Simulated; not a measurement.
# C6H17NO3Zr: single points with varied inputs

How do the results and run time of C6H17NO3Zr respond when the settings are drawn wide?

Method: the settings change from run to run; program: unnamed code, Gaussian basis.

## Step 1: The molecule

The geometry comes from an earlier relaxation with PBE0-D4 in a triple-zeta def2 set; it is a stationary point, not always the lowest conformer. Zr takes a core potential in def2 sets; no spin-orbit term is included.

SMILES `C[O][Zr]([OH])([NH]C(C)(C)C)[O]C`, 28 atoms, charge 0, spin multiplicity 1.

Atoms are counted from 1 here; the program's logs count them from 0.

Bond lengths: C1–O2 1.387 Å, C1–H12 1.096 Å, C1–H13 1.096 Å, C1–H14 1.096 Å, O2–Zr3 1.924 Å, Zr3–O4 1.944 Å, Zr3–N5 2.047 Å, Zr3–O10 1.931 Å, O4–H15 0.951 Å, N5–C6 1.456 Å, N5–H16 1.014 Å, C6–C7 1.525 Å, C6–C8 1.528 Å, C6–C9 1.528 Å, C7–H17 1.092 Å, C7–H18 1.095 Å, C7–H19 1.094 Å, C8–H20 1.094 Å and more. Angles: O2–C1–H12 110.9°, O2–C1–H13 111.0°, O2–C1–H14 110.3°, H12–C1–H13 108.3°, H12–C1–H14 108.1°, H13–C1–H14 108.1°, C1–O2–Zr3 166.1°, O2–Zr3–O4 111.5°, O2–Zr3–N5 103.8°, O2–Zr3–O10 111.9°, O4–Zr3–N5 111.1°, O4–Zr3–O10 108.6°, N5–Zr3–O10 109.9°, Zr3–O4–H15 163.9°, Zr3–N5–C6 131.3°, Zr3–N5–H16 118.1°, C6–N5–H16 110.6°, N5–C6–C7 108.2° and more.

## Step 2: BLYP/def2-mTZVPP

This run has atoms shaken by 0.03 Å.

in.yaml

```yaml
crystal:
  periodic: [false, false, false]
  atoms:
    - {symbol: C, position_ang: [-0.929531, 1.242803, -4.022900]}
    - {symbol: O, position_ang: [-0.774861, 0.739729, -2.817800]}
    - {symbol: Zr, position_ang: [-0.630063, -0.455222, -1.169125]}
    - {symbol: O, position_ang: [-2.194180, -1.473720, -0.874853]}
    - {symbol: N, position_ang: [-0.266040, 0.845326, 0.389820]}
    - {symbol: C, position_ang: [0.000412, 0.643624, 1.756060]}
    - {symbol: C, position_ang: [0.024648, -0.822291, 1.991760]}
    - {symbol: C, position_ang: [-1.116986, 1.301520, 2.574668]}
    - {symbol: C, position_ang: [1.329067, 1.251031, 2.068456]}
    - {symbol: O, position_ang: [0.873549, -1.618862, -1.381450]}
    - {symbol: C, position_ang: [1.935168, -2.541492, -1.317517]}
    - {symbol: H, position_ang: [-1.856669, 0.954892, -4.487279]}
    - {symbol: H, position_ang: [-0.146720, 0.868867, -4.765298]}
    - {symbol: H, position_ang: [-0.826814, 2.304412, -4.045427]}
    - {symbol: H, position_ang: [-3.036001, -1.809675, -0.648264]}
    - {symbol: H, position_ang: [-0.273955, 1.863930, 0.118183]}
    - {symbol: H, position_ang: [0.255411, -1.030634, 3.052697]}
    - {symbol: H, position_ang: [-0.950971, -1.329452, 1.713201]}
    - {symbol: H, position_ang: [0.761157, -1.384638, 1.348326]}
    - {symbol: H, position_ang: [-1.123955, 2.366780, 2.432691]}
    - {symbol: H, position_ang: [-0.881834, 1.125532, 3.647989]}
    - {symbol: H, position_ang: [-2.037967, 0.902019, 2.319311]}
    - {symbol: H, position_ang: [1.396284, 2.332394, 1.863789]}
    - {symbol: H, position_ang: [1.589655, 1.077074, 3.108369]}
    - {symbol: H, position_ang: [2.124165, 0.797346, 1.514093]}
    - {symbol: H, position_ang: [1.634212, -3.504363, -1.498928]}
    - {symbol: H, position_ang: [2.504814, -2.480644, -0.421744]}
    - {symbol: H, position_ang: [2.677626, -2.343872, -2.206767]}
basis:
  gaussian: {orbitals: def2-mTZVPP}
hamiltonian: {xc: {name: BLYP}}
```

The run is started by

```bash
> dft run in.yaml --threads 10 --pin off --events-out ev --progress --plain --max-ram 110592MiB --backend cuda --devices 0, --max-vram 75GiB
```

Output:

```text
Functional definition: BLYP
  name "BLYP"
  cite "Becke, Phys. Rev. A 38, 3098 (1988) doi:10.1103/PhysRevA.38.3098"
  cite "Lee, Yang & Parr, Phys. Rev. B 37, 785 (1988) doi:10.1103/PhysRevB.37.785"
  parameter beta = 0.0042
  parameter a = 0.04918
  parameter b = 0.132
  parameter c = 0.2533
  parameter d = 0.349
  exchange = b88_x(beta = beta)
  correlation = lyp_c(a = a, b = b, c = c, d = d)
3018 factors; their error is unknown
mean field evaluation 1: about -15362.5833 eV, gradient 1.6e2 eV
mean field evaluation 2: about -14994.5977 eV, gradient 4.1e2 eV
mean field evaluation 4: about -15407.7843 eV, gradient 6.2e1 eV
mean field evaluation 8: about -15414.7462 eV, gradient 1.4e0 eV
mean field evaluation 16: about -15414.6890 eV, gradient 1.7e-2 eV
mean field -15414.68898804 eV, -566.4793718592 hartree, gradient 4.8e-5 eV, S^2 0.000000; 0 other end points of the search recorded, 0 dependent functions left out
reference -15414.68959379 eV, -566.4793941201 hartree; 48, 48 occupied and 280, 280 virtual orbitals, 3018 factors
Total energy: -15414.68959379 eV, -566.4793941201 hartree
```

Wall time 1.6 s (1 × H100 with 10 threads of AMD EPYC 7R13, shared host).

## Step 3: B3LYP5/def2-SVPD

This run has atoms shaken by 0.15 Å.

in.yaml

```yaml
crystal:
  periodic: [false, false, false]
  atoms:
    - {symbol: C, position_ang: [-0.883081, 1.362067, -3.962312]}
    - {symbol: O, position_ang: [-0.823774, 0.486886, -2.697774]}
    - {symbol: Zr, position_ang: [-0.583950, -0.716082, -1.106212]}
    - {symbol: O, position_ang: [-2.133962, -1.653600, -0.863937]}
    - {symbol: N, position_ang: [-0.241003, 0.921689, 0.495368]}
    - {symbol: C, position_ang: [-0.080690, 0.472586, 1.877190]}
    - {symbol: C, position_ang: [0.191008, -0.963396, 1.783828]}
    - {symbol: C, position_ang: [-1.031221, 1.183797, 2.299490]}
    - {symbol: C, position_ang: [1.095334, 1.239993, 2.255610]}
    - {symbol: O, position_ang: [0.989666, -1.902060, -1.541874]}
    - {symbol: C, position_ang: [1.808531, -2.667286, -1.375940]}
    - {symbol: H, position_ang: [-2.035506, 1.132895, -4.617206]}
    - {symbol: H, position_ang: [-0.470258, 0.757168, -4.980131]}
    - {symbol: H, position_ang: [-0.693790, 2.221316, -3.969268]}
    - {symbol: H, position_ang: [-2.700939, -1.972280, -0.461138]}
    - {symbol: H, position_ang: [-0.431955, 2.044368, 0.137351]}
    - {symbol: H, position_ang: [0.068007, -1.343501, 3.180895]}
    - {symbol: H, position_ang: [-0.778026, -1.202351, 1.784979]}
    - {symbol: H, position_ang: [0.917082, -1.341548, 1.346473]}
    - {symbol: H, position_ang: [-1.082493, 2.459946, 2.231849]}
    - {symbol: H, position_ang: [-1.142717, 1.337819, 3.464567]}
    - {symbol: H, position_ang: [-2.034368, 0.638073, 2.410456]}
    - {symbol: H, position_ang: [1.344407, 2.405821, 1.970868]}
    - {symbol: H, position_ang: [1.535725, 0.834061, 3.119887]}
    - {symbol: H, position_ang: [1.988744, 0.965043, 1.579017]}
    - {symbol: H, position_ang: [1.472803, -3.334646, -1.447578]}
    - {symbol: H, position_ang: [2.522713, -2.318589, -0.359305]}
    - {symbol: H, position_ang: [2.655568, -2.320691, -2.249345]}
basis:
  gaussian: {orbitals: def2-SVPD}
hamiltonian: {xc: {name: B3LYP5}}
output: {forces: true}
```

The command is unchanged.

Output (excerpt; [...] marks lines left out):

```text
Functional definition: B3LYP5
  name "B3LYP5"
  cite "Stephens, Devlin, Chabalowski & Frisch, J. Phys. Chem. 98, 11623 (1994) doi:10.1021/j100096a001"
  cite "Becke, Phys. Rev. A 38, 3098 (1988) doi:10.1103/PhysRevA.38.3098"
  cite "Lee, Yang & Parr, Phys. Rev. B 37, 785 (1988) doi:10.1103/PhysRevB.37.785"
  cite "Vosko, Wilk & Nusair, Can. J. Phys. 58, 1200 (1980) doi:10.1139/p80-159"
[...]
3164 factors; their error is unknown
[...]
mean field -15376.49455552 eV, -565.0757523531 hartree, gradient 3.1e-5 eV, S^2 0.000000; 0 other end points of the search recorded, 0 dependent functions left out
[...]
reference -15376.49503066 eV, -565.0757698141 hartree; 48, 48 occupied and 331, 331 virtual orbitals, 3164 factors
Total energy: -15376.49503066 eV, -565.0757698141 hartree
Atom 0 at    -0.883081     1.362067    -3.962312 Å, force    -6.218197   -19.523884    -3.391952 eV/Å
[...]
Atom 18 at     0.917082    -1.341548     1.346473 Å, force     7.060147    -3.624833    -4.365734 eV/Å
Atom 19 at    -1.082493     2.459946     2.231849 Å, force    -0.010129    -3.708319    -1.028469 eV/Å
Atom 20 at    -1.142717     1.337819     3.464567 Å, force     1.204761    -0.590569    -0.399621 eV/Å
Atom 21 at    -2.034368     0.638073     2.410456 Å, force     0.201776     1.017447    -1.697382 eV/Å
Atom 22 at     1.344407     2.405821     1.970868 Å, force    -1.848193    -2.383902     1.553683 eV/Å
Atom 23 at     1.535725     0.834061     3.119887 Å, force     0.413651     0.408436     2.474824 eV/Å
Atom 24 at     1.988744     0.965043     1.579017 Å, force    -1.013417    -0.447429     0.210048 eV/Å
Atom 25 at     1.472803    -3.334646    -1.447578 Å, force   -12.615363   -33.410517    -2.437081 eV/Å
Atom 26 at     2.522713    -2.318589    -0.359305 Å, force    -1.211101    -1.968143    -1.571334 eV/Å
Atom 27 at     2.655568    -2.320691    -2.249345 Å, force    -0.548392    -2.253959     1.470119 eV/Å
Dipole moment:    -0.394900    -0.065901     0.097903 e Å
```

It took 2.4 s on 1 × H100 with 10 threads of AMD EPYC 7R13, shared host.

Largest force 38.295 eV/Å, dipole 1.98 D.

## Step 4: r2SCAN0/def2-SVPD

Options: coordinates scaled by 0.96, a grid of angular degree 11, D4 dispersion, relativity set to none, high accuracy.

in.yaml

```yaml
crystal:
  periodic: [false, false, false]
  atoms:
    - {symbol: C, position_ang: [-0.869171, 1.185741, -3.892092]}
    - {symbol: O, position_ang: [-0.742483, 0.681193, -2.666371]}
    - {symbol: Zr, position_ang: [-0.576816, -0.408343, -1.184060]}
    - {symbol: O, position_ang: [-2.118980, -1.421323, -0.905536]}
    - {symbol: N, position_ang: [-0.279593, 0.851511, 0.294986]}
    - {symbol: C, position_ang: [-0.003828, 0.635809, 1.647703]}
    - {symbol: C, position_ang: [0.020900, -0.808888, 1.885027]}
    - {symbol: C, position_ang: [-1.047770, 1.247966, 2.477195]}
    - {symbol: C, position_ang: [1.301395, 1.209044, 1.995022]}
    - {symbol: O, position_ang: [0.867737, -1.560834, -1.330236]}
    - {symbol: C, position_ang: [1.875531, -2.425944, -1.314908]}
    - {symbol: H, position_ang: [-1.800314, 0.929614, -4.309816]}
    - {symbol: H, position_ang: [-0.112162, 0.826668, -4.528631]}
    - {symbol: H, position_ang: [-0.801369, 2.235111, -3.864052]}
    - {symbol: H, position_ang: [-2.920523, -1.732212, -0.597909]}
    - {symbol: H, position_ang: [-0.311487, 1.805063, 0.099643]}
    - {symbol: H, position_ang: [0.212093, -1.021176, 2.893611]}
    - {symbol: H, position_ang: [-0.903174, -1.243600, 1.636287]}
    - {symbol: H, position_ang: [0.772539, -1.268162, 1.312609]}
    - {symbol: H, position_ang: [-1.091112, 2.283456, 2.308282]}
    - {symbol: H, position_ang: [-0.864741, 1.095185, 3.499876]}
    - {symbol: H, position_ang: [-1.984601, 0.841209, 2.239751]}
    - {symbol: H, position_ang: [1.307638, 2.243835, 1.816670]}
    - {symbol: H, position_ang: [1.531584, 1.054706, 3.007944]}
    - {symbol: H, position_ang: [2.055126, 0.774630, 1.409684]}
    - {symbol: H, position_ang: [1.525298, -3.413079, -1.420393]}
    - {symbol: H, position_ang: [2.410456, -2.365386, -0.409228]}
    - {symbol: H, position_ang: [2.547817, -2.231787, -2.101056]}
basis:
  gaussian: {orbitals: def2-SVPD, final_grid: {core_spheres: 5, valence_spheres: 4, degree: 11}}
hamiltonian: {xc: {name: r2SCAN0}, dispersion: d4, pseudopotentials: {relativity: none}}
accuracy: high
output: {forces: true}
```

Same command.

Output (excerpt; [...] marks lines left out):

```text
Functional definition: r2SCAN0
  name "r2SCAN0"
  cite "Bursch, Neugebauer, Ehlert & Grimme, J. Chem. Phys. 156, 134105 (2022) doi:10.1063/5.0086040"
  cite "Furness, Kaplan, Ning, Perdew & Sun, J. Phys. Chem. Lett. 11, 8208 (2020) doi:10.1021/acs.jpclett.0c02405"
  cite "Furness, Kaplan, Ning, Perdew & Sun, J. Phys. Chem. Lett. 11, 9248 (2020) doi:10.1021/acs.jpclett.0c03077"
  parent r2scan
[...]
7643 factors; integrals over basis functions are off by at most 1.4e-8 eV
[...]
mean field -15395.77462097 eV, -565.7842816899 hartree, gradient 4.1e-8 eV, S^2 0.000000; 0 other end points of the search recorded, 0 dependent functions left out
[...]
reference -15395.77462378 eV, -565.7842817929 hartree; 48, 48 occupied and 331, 331 virtual orbitals, 7643 factors
Total energy: -15396.03166209 eV, -565.7937277766 hartree
[...]
Atom 18 at     0.772539    -1.268162     1.312609 Å, force     1.275749    -0.878917    -0.975883 eV/Å
Atom 19 at    -1.091112     2.283456     2.308282 Å, force    -0.220922     1.815557    -0.201181 eV/Å
Atom 20 at    -0.864741     1.095185     3.499876 Å, force     0.386065    -0.317768     1.681860 eV/Å
Atom 21 at    -1.984601     0.841209     2.239751 Å, force    -1.496896    -0.788156    -0.447484 eV/Å
Atom 22 at     1.307638     2.243835     1.816670 Å, force    -0.146698     1.655334    -0.337380 eV/Å
Atom 23 at     1.531584     1.054706     3.007944 Å, force     0.548505    -0.238397     1.765021 eV/Å
Atom 24 at     2.055126     0.774630     1.409684 Å, force     1.224597    -0.752853    -1.052903 eV/Å
Atom 25 at     1.525298    -3.413079    -1.420393 Å, force    -0.489141    -1.841209    -0.177417 eV/Å
Atom 26 at     2.410456    -2.365386    -0.409228 Å, force     0.986672    -0.069106     1.536256 eV/Å
Atom 27 at     2.547817    -2.231787    -2.101056 Å, force     1.295108     0.198261    -1.328742 eV/Å
Dipole moment:    -0.037917     0.026718     0.024964 e Å
```

It took 6 s on 1 × H100 with 10 threads of AMD EPYC 7R13, shared host.

Largest force 2.366 eV/Å, dipole 0.25 D.

[end of part 1 of 2]
